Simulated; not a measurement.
# RbCNO: a trial structure relaxed, part 2 of 3

Aim: relax RbCNO from this start, structure listed in a database for this formula (Ima2, No. 46), and see where it ends.

DFT r2SCAN, scalar-relativistic, plane waves, PAW.

## (3) Coarse relaxation

Contents of input.yaml:

```yaml
crystal:
  lattice:
    - [-3.766085, 3.192872, 3.205808]
    - [3.766085, -3.192872, 3.205808]
    - [3.766085, 3.192872, -3.205808]
  atoms:
    - { symbol: Rb, position: [0.248043, 0.248043, 0.0] }
    - { symbol: Rb, position: [0.248043, 0.748043, 0.5] }
    - { symbol: C, position: [0.749127, 0.001385, 0.247742] }
    - { symbol: C, position: [0.753643, 0.501385, 0.752258] }
    - { symbol: "N", position: [0.751137, 0.134712, 0.116425] }
    - { symbol: "N", position: [0.018287, 0.634712, 0.883575] }
    - { symbol: O, position: [0.750594, 0.865859, 0.384735] }
    - { symbol: O, position: [0.481124, 0.365859, 0.615265] }
basis:
  ecutwfc: 500
kpoints:
  mp_grid: { grid: [4, 4, 4] }
hamiltonian:
  xc: r2scan
scf:
  occupations: { method: gaussian, width: 0.1 }
  lower_state_search: "off"
output:
  forces: true
  stress: true
  eigenvalues: true
relax:
  adjacent_minimum: "off"
  f_tol: 0.04
  max_steps: 70
  cell: { stress_tol: 0.4 }
```

The run is started by

```console
dft run input.yaml --threads 1 --pin off --max-ram 2560MiB --backend cpu --events-out ev --progress --plain --runs-dir out
```

The program printed:

```text
Warning: RAYON_NUM_THREADS=1 ignored (pool sized by the plan → 1); use --threads N
Engine: dft, aarch64-unknown-linux-gnu
Pseudopotentials: kind: paw
Pseudopotential: Rb, paw, valence charge 9, recommended cutoff 500 eV (meta_gga), Rb.paw
Pseudopotential: C, paw, valence charge 4, recommended cutoff 500 eV (meta_gga), C.paw
Pseudopotential: N, paw, valence charge 5, recommended cutoff 500 eV (meta_gga), N.paw
Pseudopotential: O, paw, valence charge 6, recommended cutoff 500 eV (meta_gga), O.paw
Functional definition: r2SCAN
  parameter k0 = 0.174
  parameter k1 = 0.065
  parameter a1 = 4.9479
  exchange = r2scan_x(k0 = k0, k1 = k1, a1 = a1)
  correlation = r2scan_c
Crystal: 8 atoms, lattice volume = 154.195 Å³
Basis set: ecut = 500 eV, 3929 PW (Γ), exchange–correlation on 180×180×180 points (64 copies of the dense FFT grid, shifted against one another)
Bands: 32, of which v1, the nominal top of the filled ones, is band 24 counted from 1 (23 counted from 0)
Symmetry: 4 space group operations
Space group: Ima2 (ITA 46), of the structure as read, at distance tolerance 5.4e-5 Å
k-points: 18 of 64 (time reversal used)
Non-local potential: Rb, projectors of the file, l = 0: 3, l = 1: 2, l = 2: 2
Non-local potential: C, projectors of the file, l = 0: 2, l = 1: 2, l = 2: 1
Non-local potential: N, projectors of the file, l = 0: 2, l = 1: 2, l = 2: 1
Non-local potential: O, projectors of the file, l = 0: 2, l = 1: 2, l = 2: 1
PAW form: soft (Blöchl's): semilocal exchange-correlation on the pseudo side does not see the compensation charge
PAW frozen core: Rb, regenerated for the run's functional (the file was generated under x = pbe(κ = 0.804, μ = 0.2195149727645171), c = pbe(β = 0.06672455060314922))
PAW frozen core: C, regenerated for the run's functional (the file was generated under x = pbe(κ = 0.804, μ = 0.2195149727645171), c = pbe(β = 0.06672455060314922))
PAW frozen core: N, regenerated for the run's functional (the file was generated under x = pbe(κ = 0.804, μ = 0.2195149727645171), c = pbe(β = 0.06672455060314922))
PAW frozen core: O, regenerated for the run's functional (the file was generated under x = pbe(κ = 0.804, μ = 0.2195149727645171), c = pbe(β = 0.06672455060314922))
PAW one-centre angular grid: Rb, 302 points (default); XC on 160 Gauss nodes
PAW one-centre angular grid: C, 302 points (default); XC on 239 of its mesh's 2573 points in the sphere
PAW one-centre angular grid: N, 302 points (default); XC on 160 Gauss nodes
PAW one-centre angular grid: O, 302 points (default); XC on 160 Gauss nodes
Initial density: superposition of atomic densities (neutral atoms: chi_scale 0, normalization atom), corrected by the library's trained network
Initial wavefunctions: pseudopotential atomic-orbital guess
Functional: x = r2scan, c = r2scan; τ floored in thin density (d = 2e-4 eV/Å³)
SCF iter   1: F=-8969.477401 eV  HF=-8969.445265 eV  |F-HF|=3.21e-2  |Δ(HF+E_count)|=         —  Δρ=6.91e-3  dr2=5.45e-2  dr2_τ=9.03e-1  ethr=1.77e-3  ⟨swp⟩=7.6  Hψ=3123  notcnv=0
preconditioner: auto → Resta (q_TF=auto, 2.246 Å⁻¹)  ε∞=2.8  [insulator: Δε(μ)=5.081 eV  Ē_g=14.013 eV  σ=0.100 eV  W_gap=1.00  n_scr=26 (ndim 8)  ℏωp=18.9 eV  f_vac=0.088  D(μ)=0.00/eV (n_scr^D=0)  ε∞_Penn≈2.8]
SCF iter   2: F=-8969.498673 eV  HF=-8969.502161 eV  |F-HF|=3.49e-3  |Δ(HF+E_count)|=   5.69e-2  Δρ=3.61e-3  dr2=6.66e-3  dr2_τ=2.03e-3  ethr=1.14e-4  ⟨swp⟩=2.0  Hψ=1297  notcnv=0  defer=35
SCF iter   3: F=-8969.499335 eV  HF=-8969.500191 eV  |F-HF|=8.55e-4  |Δ(HF+E_count)|=   1.97e-3  Δρ=1.22e-3  dr2=1.45e-3  dr2_τ=3.72e-4  ethr=1.39e-5  ⟨swp⟩=2.0  Hψ=973  notcnv=0  defer=35
SCF iter   4: F=-8969.499813 eV  HF=-8969.499878 eV  |F-HF|=6.54e-5  |Δ(HF+E_count)|=   3.12e-4  Δρ=3.79e-4  dr2=1.61e-4  dr2_τ=2.48e-5  ethr=3.02e-6  ⟨swp⟩=2.0  Hψ=972  notcnv=0  defer=35
SCF iter   5: F=-8969.499851 eV  HF=-8969.499866 eV  |F-HF|=1.49e-5  |Δ(HF+E_count)|=   1.20e-5  Δρ=1.63e-4  dr2=3.30e-5  dr2_τ=5.92e-6  ethr=3.35e-7  ⟨swp⟩=2.0  Hψ=976  notcnv=0  defer=35
SCF iter   6: F=-8969.499981 eV  HF=-8969.499980 eV  |F-HF|=8.15e-7  |Δ(HF+E_count)|=   1.14e-4  Δρ=3.54e-5  dr2=1.76e-6  dr2_τ=1.65e-7  ethr=6.87e-8  ⟨swp⟩=2.0  Hψ=937  notcnv=0  defer=35
SCF iter   7: F=-8969.499981 eV  HF=-8969.499981 eV  |F-HF|=5.64e-8  |Δ(HF+E_count)|=   1.04e-6  Δρ=1.47e-5  dr2=2.36e-7  dr2_τ=2.73e-8  ethr=3.67e-9  ⟨swp⟩=2.0  Hψ=968  notcnv=0  defer=35
SCF iter   8: F=-8969.499981 eV  HF=-8969.499981 eV  |F-HF|=4.46e-9  |Δ(HF+E_count)|=   3.56e-8  Δρ=2.78e-6  dr2=1.00e-8  dr2_τ=5.24e-10  ethr=2.08e-10  ⟨swp⟩=12.0  Hψ=3239  notcnv=0
SCF 1 converged in 8 iterations: F = -8969.499981 eV  dr2 = 1.00e-8
relax step   1: F+E_penalty+E_count = -8969.49998097 eV  Δ(F+E_penalty+E_count) = +0.000e0 eV  max|allowed force component| = 7.105e-1 eV/Å  Δτ_max = 0.0000 Å  P = -2.662 GPa  Ω = 154.195 Å³  (8 SCF iters, dr2 threshold 1.00e-7 eV, accepted)
Crystal: 8 atoms, lattice volume = 144.909 Å³
Basis set: ecut = 500 eV, 3681 PW (Γ), exchange–correlation on 180×180×180 points (64 copies of the dense FFT grid, shifted against one another)
Initial density: handed on by an earlier stage of this run
Initial wavefunctions: those handed on with the density
iter 1 solved again at ethr=1.59e-4 eV; its pass at ethr=3.10e-3 eV (dr2=7.61e-2 eV) is discarded
SCF iter   1: F=-8969.508867 eV  HF=-8969.579149 eV  |F-HF|=7.03e-2  |Δ(HF+E_count)|=         —  Δρ=6.90e-3  dr2=7.73e-2  dr2_τ=1.18e-1  ethr=1.59e-4  ⟨swp⟩=1.1  Hψ=3363  notcnv=0
preconditioner: auto → Resta (q_TF=auto, 2.269 Å⁻¹)  ε∞=2.9  [insulator: Δε(μ)=5.313 eV  Ē_g=14.232 eV  σ=0.100 eV  W_gap=1.00  n_scr=26 (ndim 8)  ℏωp=19.5 eV  f_vac=0.060  D(μ)=0.00/eV (n_scr^D=0)  ε∞_Penn≈2.9]
SCF iter   2: F=-8969.551897 eV  HF=-8969.557237 eV  |F-HF|=5.34e-3  |Δ(HF+E_count)|=   2.19e-2  Δρ=3.84e-3  dr2=1.34e-2  dr2_τ=3.82e-3  ethr=1.59e-4  ⟨swp⟩=3.0  Hψ=1202  notcnv=0
SCF iter   3: F=-8969.554879 eV  HF=-8969.555816 eV  |F-HF|=9.36e-4  |Δ(HF+E_count)|=   1.42e-3  Δρ=1.69e-3  dr2=3.68e-3  dr2_τ=1.70e-4  ethr=2.78e-5  ⟨swp⟩=2.4  Hψ=931  notcnv=0
SCF iter   4: F=-8969.555334 eV  HF=-8969.555574 eV  |F-HF|=2.40e-4  |Δ(HF+E_count)|=   2.42e-4  Δρ=7.99e-4  dr2=9.22e-4  dr2_τ=3.93e-5  ethr=7.67e-6  ⟨swp⟩=1.1  Hψ=740  notcnv=0
SCF iter   5: F=-8969.555491 eV  HF=-8969.555492 eV  |F-HF|=7.19e-7  |Δ(HF+E_count)|=   8.22e-5  Δρ=1.94e-4  dr2=7.58e-5  dr2_τ=5.14e-6  ethr=1.92e-6  ⟨swp⟩=2.7  Hψ=1016  notcnv=0
SCF iter   6: F=-8969.555618 eV  HF=-8969.555615 eV  |F-HF|=2.66e-6  |Δ(HF+E_count)|=   1.23e-4  Δρ=7.33e-5  dr2=7.36e-6  dr2_τ=1.18e-6  ethr=1.58e-7  ⟨swp⟩=2.4  Hψ=962  notcnv=0
SCF iter   7: F=-8969.555620 eV  HF=-8969.555619 eV  |F-HF|=9.25e-8  |Δ(HF+E_count)|=   4.44e-6  Δρ=1.58e-5  dr2=3.57e-7  dr2_τ=3.28e-8  ethr=1.67e-9  ⟨swp⟩=9.7  Hψ=3774  notcnv=0
SCF 2 converged in 7 iterations: F = -8969.555620 eV  dr2 = 3.57e-7
relax step   2: F+E_penalty+E_count = -8969.55561956 eV  Δ(F+E_penalty+E_count) = -5.564e-2 eV  max|allowed force component| = 2.099e-1 eV/Å  Δτ_max = 0.0217 Å  P = -0.232 GPa  Ω = 144.909 Å³  energy of the carried Pulay correction = +2.763e-3 eV  (7 SCF iters, dr2 threshold 8.00e-7 eV, accepted)
Crystal: 8 atoms, lattice volume = 145.540 Å³
Basis set: ecut = 500 eV, 3709 PW (Γ), exchange–correlation on 180×180×180 points (64 copies of the dense FFT grid, shifted against one another)
iter 1 solved again at ethr=3.07e-5 eV; its pass at ethr=3.10e-3 eV (dr2=1.48e-2 eV) is discarded
SCF iter   1: F=-8969.551609 eV  HF=-8969.545445 eV  |F-HF|=6.16e-3  |Δ(HF+E_count)|=         —  Δρ=4.84e-3  dr2=1.53e-2  dr2_τ=5.03e-2  ethr=3.07e-5  ⟨swp⟩=2.2  Hψ=3319  notcnv=0
preconditioner: auto → Resta (q_TF=auto, 2.268 Å⁻¹)  ε∞=2.9  [insulator: Δε(μ)=5.215 eV  Ē_g=14.159 eV  σ=0.100 eV  W_gap=1.00  n_scr=26 (ndim 8)  ℏωp=19.5 eV  f_vac=0.073  D(μ)=0.00/eV (n_scr^D=0)  ε∞_Penn≈2.9]
SCF iter   2: F=-8969.556495 eV  HF=-8969.556718 eV  |F-HF|=2.23e-4  |Δ(HF+E_count)|=   1.13e-2  Δρ=2.43e-3  dr2=2.62e-3  dr2_τ=4.81e-4  ethr=3.07e-5  ⟨swp⟩=2.0  Hψ=1154  notcnv=0
SCF iter   3: F=-8969.556681 eV  HF=-8969.556802 eV  |F-HF|=1.20e-4  |Δ(HF+E_count)|=   8.34e-5  Δρ=9.36e-4  dr2=5.60e-4  dr2_τ=1.02e-4  ethr=5.46e-6  ⟨swp⟩=2.0  Hψ=756  notcnv=0
SCF iter   4: F=-8969.556932 eV  HF=-8969.556945 eV  |F-HF|=1.29e-5  |Δ(HF+E_count)|=   1.43e-4  Δρ=1.85e-4  dr2=3.66e-5  dr2_τ=6.47e-6  ethr=1.17e-6  ⟨swp⟩=2.0  Hψ=918  notcnv=0
SCF iter   5: F=-8969.556948 eV  HF=-8969.556949 eV  |F-HF|=1.74e-6  |Δ(HF+E_count)|=   4.52e-6  Δρ=8.21e-5  dr2=7.86e-6  dr2_τ=1.27e-6  ethr=7.63e-8  ⟨swp⟩=2.0  Hψ=972  notcnv=0
SCF iter   6: F=-8969.556951 eV  HF=-8969.556951 eV  |F-HF|=4.44e-7  |Δ(HF+E_count)|=   1.18e-6  Δρ=2.08e-5  dr2=5.49e-7  dr2_τ=3.06e-8  ethr=1.67e-9  ⟨swp⟩=5.8  Hψ=3242  notcnv=0
SCF 3 converged in 6 iterations: F = -8969.556951 eV  dr2 = 5.49e-7
relax step   3: F+E_penalty+E_count = -8969.55695096 eV  Δ(F+E_penalty+E_count) = -1.331e-3 eV  max|allowed force component| = 5.370e-2 eV/Å  Δτ_max = 0.0255 Å  P = +0.035 GPa  Ω = 145.540 Å³  energy of the carried Pulay correction = +2.570e-3 eV  (6 SCF iters, dr2 threshold 8.00e-7 eV, accepted)
Crystal: 8 atoms, lattice volume = 145.497 Å³
Basis set: ecut = 500 eV, 3717 PW (Γ), exchange–correlation on 180×180×180 points (64 copies of the dense FFT grid, shifted against one another)
iter 1 solved again at ethr=1.74e-5 eV; its pass at ethr=3.10e-3 eV (dr2=8.36e-3 eV) is discarded
SCF iter   1: F=-8969.555214 eV  HF=-8969.552501 eV  |F-HF|=2.71e-3  |Δ(HF+E_count)|=         —  Δρ=3.63e-3  dr2=6.98e-3  dr2_τ=3.63e-2  ethr=1.74e-5  ⟨swp⟩=2.0  Hψ=3017  notcnv=0
preconditioner: auto → Resta (q_TF=auto, 2.268 Å⁻¹)  ε∞=2.9  [insulator: Δε(μ)=5.216 eV  Ē_g=14.168 eV  σ=0.100 eV  W_gap=1.00  n_scr=26 (ndim 8)  ℏωp=19.5 eV  f_vac=0.073  D(μ)=0.00/eV (n_scr^D=0)  ε∞_Penn≈2.9]
SCF iter   2: F=-8969.557433 eV  HF=-8969.557353 eV  |F-HF|=7.94e-5  |Δ(HF+E_count)|=   4.85e-3  Δρ=1.85e-3  dr2=1.31e-3  dr2_τ=2.41e-4  ethr=1.45e-5  ⟨swp⟩=2.0  Hψ=1188  notcnv=0
SCF iter   3: F=-8969.557516 eV  HF=-8969.557516 eV  |F-HF|=7.29e-7  |Δ(HF+E_count)|=   1.62e-4  Δρ=6.81e-4  dr2=2.14e-4  dr2_τ=4.07e-5  ethr=2.74e-6  ⟨swp⟩=2.3  Hψ=1052  notcnv=0
SCF iter   4: F=-8969.557555 eV  HF=-8969.557553 eV  |F-HF|=2.51e-6  |Δ(HF+E_count)|=   3.73e-5  Δρ=6.73e-5  dr2=4.45e-6  dr2_τ=6.11e-7  ethr=4.46e-7  ⟨swp⟩=2.4  Hψ=1020  notcnv=0
SCF iter   5: F=-8969.557666 eV  HF=-8969.557666 eV  |F-HF|=4.72e-7  |Δ(HF+E_count)|=   1.13e-4  Δρ=3.20e-5  dr2=1.43e-6  dr2_τ=1.70e-7  ethr=9.26e-9  ⟨swp⟩=2.0  Hψ=957  notcnv=0
SCF iter   6: F=-8969.557666 eV  HF=-8969.557667 eV  |F-HF|=1.35e-7  |Δ(HF+E_count)|=   1.99e-7  Δρ=1.62e-5  dr2=3.24e-7  dr2_τ=5.40e-8  ethr=2.99e-9  ⟨swp⟩=2.0  Hψ=972  notcnv=0
SCF iter   7: F=-8969.557667 eV  HF=-8969.557667 eV  |F-HF|=1.46e-8  |Δ(HF+E_count)|=   3.02e-8  Δρ=3.91e-6  dr2=1.79e-8  dr2_τ=1.05e-9  ethr=3.76e-10  ⟨swp⟩=7.2  Hψ=2685  notcnv=0
SCF 4 converged in 7 iterations: F = -8969.557667 eV  dr2 = 1.79e-8
relax step   4: F+E_penalty+E_count = -8969.55766664 eV  Δ(F+E_penalty+E_count) = -7.157e-4 eV  max|allowed force component| = 3.349e-2 eV/Å  Δτ_max = 0.0168 Å  P = +0.017 GPa  Ω = 145.497 Å³  energy of the carried Pulay correction = +2.583e-3 eV  (7 SCF iters, dr2 threshold 1.80e-7 eV, accepted)
Initial wavefunctions: pseudopotential atomic-orbital guess (no wavefunctions were taken with the density)
iter 1 solved again at ethr=1.91e-7 eV; its pass at ethr=3.10e-3 eV (dr2=9.15e-5 eV) is discarded
SCF iter   1: F=-8969.554870 eV  HF=-8969.554862 eV  |F-HF|=8.57e-6  |Δ(HF+E_count)|=         —  Δρ=1.24e-4  dr2=2.08e-6  dr2_τ=1.06e-5  ethr=1.91e-7  ⟨swp⟩=4.1  Hψ=4987  notcnv=0
preconditioner: auto → Resta (q_TF=auto, 2.268 Å⁻¹)  ε∞=2.9  [insulator: Δε(μ)=5.214 eV  Ē_g=14.166 eV  σ=0.100 eV  W_gap=1.00  n_scr=26 (ndim 8)  ℏωp=19.5 eV  f_vac=0.073  D(μ)=0.00/eV (n_scr^D=0)  ε∞_Penn≈2.9]
SCF iter   2: F=-8969.554973 eV  HF=-8969.554971 eV  |F-HF|=2.24e-6  |Δ(HF+E_count)|=   1.09e-4  Δρ=6.42e-5  dr2=5.77e-7  dr2_τ=8.35e-7  ethr=4.33e-9  ⟨swp⟩=2.4  Hψ=1030  notcnv=0
SCF iter   3: F=-8969.554973 eV  HF=-8969.554973 eV  |F-HF|=7.83e-8  |Δ(HF+E_count)|=   2.37e-6  Δρ=1.12e-5  dr2=1.15e-7  dr2_τ=2.38e-8  ethr=1.20e-9  ⟨swp⟩=2.0  Hψ=1007  notcnv=0
SCF iter   4: F=-8969.554973 eV  HF=-8969.554973 eV  |F-HF|=4.95e-10  |Δ(HF+E_count)|=   1.40e-8  Δρ=1.77e-6  dr2=3.27e-9  dr2_τ=5.83e-10  ethr=1.07e-11  ⟨swp⟩=6.4  Hψ=3398  notcnv=0
SCF 5 converged in 4 iterations: F = -8969.554973 eV  dr2 = 3.27e-9
relax step   5: F+E_penalty+E_count = -8969.55497325 eV  Δ(F+E_penalty+E_count) = +2.693e-3 eV  max|allowed force component| = 3.343e-2 eV/Å  Δτ_max = 0.0000 Å  P = +0.023 GPa  Ω = 145.497 Å³  stress off target by 6.26e-2 GPa  SCF on the basis re-selected at this cell (its energy is not comparable with the rows above)  (4 SCF iters)
basis re-selected at this cell: Δ(F+E_penalty+E_count) = +2.693e-3 eV, ΔP = +0.006 GPa vs the last step (what re-selecting the basis moved, of the pressure what is left beyond the Pulay correction that the steps carried, after the strain that the cell walked since its last selection, with what the two solves' SCF thresholds leave and, on support functions, any second-order correction that the steps lacked; it is no measure of the basis error at this ecutwfc). This SCF's stress stands 6.26e-2 GPa from its target on what of the cell is left free (relax.cell.stress_tol is 4.00e-1 GPa) and its largest allowed force component is 3.34e-2 eV/Å (relax.f_tol is 4.00e-2 eV/Å): within both
SCF converged after 4 iterations
Free energy (F): -8969.554973 eV
Harris-Foulkes:  -8969.554973 eV  (|F-HF|=4.95e-10)
Internal energy: -8969.554973 eV  (E = F + TS)
E sigma→0 (E₀):  -8969.554973 eV
Fermi energy:    4.503720 eV
--- Per-component energies (eV) ---
  E_band       = -341.130967
  E_kinetic    = 1176.014538
  E_local      = -2883.268974  (includes V_loc(G=0)·N_el)
  E_nonlocal   = 587.863677
  E_hartree    = 870.854491
  E_xc         = -605.970670
  E_vxc        = -810.932753  (∫ρ·V_xc dr)
  E_paw        = -6049.653695  (= ΣΔE_a)
  E_vpaw       = -202.420423  (= ΣTr[D̂ρ^β])
  E_aug_tail   = 0.002107  (compensation charges beyond the density's cutoff)
  E_vtau       = 49.901141  (kinetic-family band-sum trace: ∫τ·v_τ [+ j·A + Jᵃ·Aᵃ] dr)
  E_ewald      = -2064.930035
  E_core_change = -0.466413  (= ΣΔE_core)
  E_smearing   = -0.000000  (= −TS)
  E_closure    = -0.000000  (closes the sum)
  Σ components = -8969.554973   (vs F -8969.554973, Δ=0.00e0)
--- Forces (eV/Å), atoms counted from 1 ---
  atom   1  Rb     0.00000000    -0.00000000    -0.00410643
  atom   2  Rb     0.00000000     0.00000000    -0.00410643
  atom   3  C      0.00000000     0.03342747     0.00687400
  atom   4  C      0.00000000    -0.03342747     0.00687400
  atom   5  N      0.00000000    -0.02790963     0.01538589
  atom   6  N      0.00000000     0.02790963     0.01538589
  atom   7  O      0.00000000     0.00455916    -0.01816853
  atom   8  O      0.00000000    -0.00455916    -0.01816853
  max |Σ_I F_I| component: 3.01e-5 eV/Å
--- Stress (GPa, compression-positive) ---
       -0.033267      -0.000000       0.000000
       -0.000000       0.040427       0.000000
        0.000000       0.000000       0.062561
  P = ⅓ Tr σ = 0.0232 GPa (0.232 kbar)
--- Band table (eV; the first three rows and the last of 18) ---
  k-point 0: bands = ["-23.2925", "-23.1988", "-19.6940", "-19.6367", "-14.6660", "-14.6058", "-7.2708", "-6.8690", "-6.8599", "-6.8132", "-6.8122", "-6.5162", "-4.6176", "-4.5115", "-2.7429", "-2.4978", "-2.4842", "-2.1988", "-1.0039", "-0.9646", "1.6062", "1.6230", "1.7310", "1.8160", "7.1108", "9.6160", "9.7626", "10.1146", "10.1251", "10.4866", "10.5039", "11.8088"]
  k-point 1: bands = ["-23.2771", "-23.2111", "-19.6937", "-19.6434", "-14.6742", "-14.6043", "-7.1771", "-6.8907", "-6.8632", "-6.8216", "-6.8051", "-6.6335", "-4.5705", "-4.4514", "-2.6381", "-2.5023", "-2.4273", "-2.3004", "-1.0234", "-0.9253", "1.5056", "1.6250", "1.6718", "1.7869", "7.7952", "9.3626", "9.5754", "10.0279", "10.1902", "10.4918", "10.7449", "11.5350"]
  k-point 2: bands = ["-23.2438", "-23.2415", "-19.6914", "-19.6523", "-14.6823", "-14.6030", "-6.9613", "-6.9513", "-6.8636", "-6.8451", "-6.8208", "-6.7983", "-4.5132", "-4.3892", "-2.5565", "-2.4725", "-2.4177", "-2.3985", "-1.0088", "-0.8869", "1.4279", "1.6221", "1.6516", "1.6995", "9.1586", "9.1652", "9.3875", "9.6737", "9.7898", "10.1724", "11.4698", "11.6139"]
  k-point 17: bands = ["-23.2649", "-23.2149", "-19.6923", "-19.6596", "-14.6559", "-14.6478", "-7.3328", "-6.9972", "-6.9843", "-6.6952", "-6.6808", "-6.4466", "-4.5139", "-4.2235", "-2.9424", "-2.4993", "-2.4737", "-2.2071", "-0.8777", "-0.7514", "1.1144", "1.5837", "1.7175", "1.8966", "8.4919", "8.6325", "9.3761", "9.4551", "9.4726", "10.6664", "10.7155", "10.7744"]
--- Relaxed structure (4 steps of the walk, 4 accepted, 1 SCFs on fresh bases) ---
  F+E_penalty+E_count = -8969.55497325 eV   max|allowed force component| = 3.343e-2 eV/Å   (the final SCF, on the basis selected at the relaxed cell)
  cell:  # Å, volume = 145.4969 Å³
    - [-3.6971435911875323, 3.1220671262340858, 3.1512668763879397]
    - [3.6971435911875323, -3.1220671262340858, 3.1512668763879397]
    - [3.6971435911875323, 3.1220671262340858, -3.1512668763879397]
  atoms:
    - { symbol: Rb, position: [0.2486799364027, 0.2486799364027, -6.791391402383192e-20] }
    - { symbol: Rb, position: [0.24867993640270003, 0.7486799364027001, 0.5000000000000001] }
    - { symbol: C, position: [0.7494078534845499, 0.0011951299347218447, 0.248212723549828] }
    - { symbol: C, position: [0.7529824063848938, 0.5011951299347219, 0.7517872764501718] }
    - { symbol: N, position: [0.7525395675831685, 0.13654029570708087, 0.1159992718760875] }
    - { symbol: N, position: [0.020541023830993432, 0.6365402957070809, 0.8840007281239125] }
    - { symbol: O, position: [0.7488953736399737, 0.8635836379554975, 0.3853117356844764] }
    - { symbol: O, position: [0.47827190227102107, 0.36358363795549736, 0.6146882643155236] }
```

Wall time 1.8 min (1 thread of Arm Neoverse V2, shared host); peak memory 0.75 GiB.

The steps of the relaxation:

| step | E - E(step 1) (eV/cell) | largest force component (eV/Å) | pressure (GPa) | volume (Å³) |
| --- | --- | --- | --- | --- |
| 1 | 0.0000 | 0.7105 | -2.66 | 154.19 |
| 2 | -0.0556 | 0.2099 | -0.23 | 144.91 |
| 3 | -0.0570 | 0.0537 | 0.03 | 145.54 |
| 4 | -0.0577 | 0.0335 | 0.02 | 145.50 |
| 5 | -0.0550 | 0.0334 | 0.02 | 145.50 |

Step 1 is the start. Step 5 repeats the geometry before it on a plane-wave basis chosen anew for that cell, so its energy need not be comparable with the rows above.

Lengths and angles in the start's conventional setting:

|  | before | after | change |
| --- | --- | --- | --- |
| a (Å) | 7.532 | 7.394 | -1.8 % |
| b (Å) | 6.386 | 6.244 | -2.2 % |
| c (Å) | 6.412 | 6.303 | -1.7 % |
| volume (Å³/atom) | 19.27 | 18.19 | -5.6 % |
| shortest distance (Å) | 1.197 | 1.187 | -0.9 % |
| space group (0.01 Å) | Ima2 | Ima2 | same |

Forces and stress were held to the start's 4 operations: a distortion of lower symmetry was not tested.

[end of part 2 of 3]
